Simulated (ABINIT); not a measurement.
Wanted: the native input for an ABINIT 10.8.3 (patched build) run.

| Property | Result |
| --- | --- |
| Task | band structure |
| Functional | LDA |
| Potentials or basis | JTH PAW LDA v2.0 |
| Cutoff | 463 eV |
| k mesh | 8 × 8 × 4 |
| Occupations | fermi-dirac, width 0.05 eV |
| Spin | no spin polarisation |
| Fine-grid cutoff | 925.187 eV |

Crystal: HfTeSe.

```xyz
3
Lattice="3.8840 0.0000 0.0000 -1.9420 3.3637 0.0000 0.0000 0.0000 6.7696" Properties=species:S:1:pos:R:3 pbc="T T T"
Hf    0.0000    0.0000    6.6461
Te    1.9420    1.1212    1.6972
Se    0.0000    2.2424    5.1958
```

The cell comes from a database or a generator and needn't be the stable form of this composition.

One way to write it, as run:

run.abi

```
# Datasets: ground state, then fixed potential
ndtset 2

# Pseudopotentials
pp_dirpath "./"
pseudos "Hf.LDA_PW-JTH.xml, Te.LDA_PW-JTH.xml, Se.LDA_PW-JTH.xml"

# Structure
acell 7.3397206661 7.3397206662 12.7926515173
rprim
     1.0000000000     0.0000000000     0.0000000000
    -0.5000000000     0.8660254038     0.0000000000
     0.0000000000     0.0000000000     1.0000000000
ntypat 3
znucl 72 52 34
natom 3
typat 1 2 3
xcart
     0.0000000000     0.0000000000    12.5593862159
     3.6698603334     2.1187948510     3.2073096252
    -0.0000000004     4.2375897026     9.8186070657

# Plane-wave basis
ecut 17.0
pawecutdg 34.0

# Exchange and correlation
ixc 7

# Bands and occupations
occopt 3
tsmear 0.05 eV

# SCF cycle
nstep 100

# Output
iomode 3
prtwf 0
prteig 0
prtebands 0
enunit 1
prtden1 1
prtvha1 1
prtvclmb1 1
prtpot1 1

# Dataset 1
kptopt1 1
ngkpt1 8 8 4
nshiftk1 1
shiftk1 0.0 0.0 0.0
nband1 16
tolvrs1 1.0e-9

# Dataset 2: bands along G-M-K-G-A-L-H-A
iscf2 -2
getden2 1
nband2 22
nbdbuf2 4
tolwfr2 1.0e-11
kptopt2 -7
ndivsm2 6
prteig2 1
prtvol2 -3
kptbounds2
     0.0000000000     0.0000000000     0.0000000000
     0.5000000000     0.0000000000     0.0000000000
     0.3333333333     0.3333333333     0.0000000000
     0.0000000000     0.0000000000     0.0000000000
     0.0000000000     0.0000000000     0.5000000000
     0.5000000000     0.0000000000     0.5000000000
     0.3333333333     0.3333333333     0.5000000000
     0.0000000000     0.0000000000     0.5000000000
```

Potentials or basis: JTH PAW LDA v2.0.

Command:

```sh
$ abinit run.abi > log 2>&1
```

Results of the run:

* Pressure: -4.0 GPa
* Largest force: 0.278 eV/Å
* Band gap on the k mesh: none (metal or under the smearing width)
* Valence electrons inside the program's atomic spheres: Hf 9.39; Te 3.19; Se 4.01

Caveat: spin-orbit coupling is left out, which moves the levels of the heavy elements.

It took 79 s on 1 thread of Arm Neoverse V2, with other jobs on the host, peak memory 0.14 GiB.
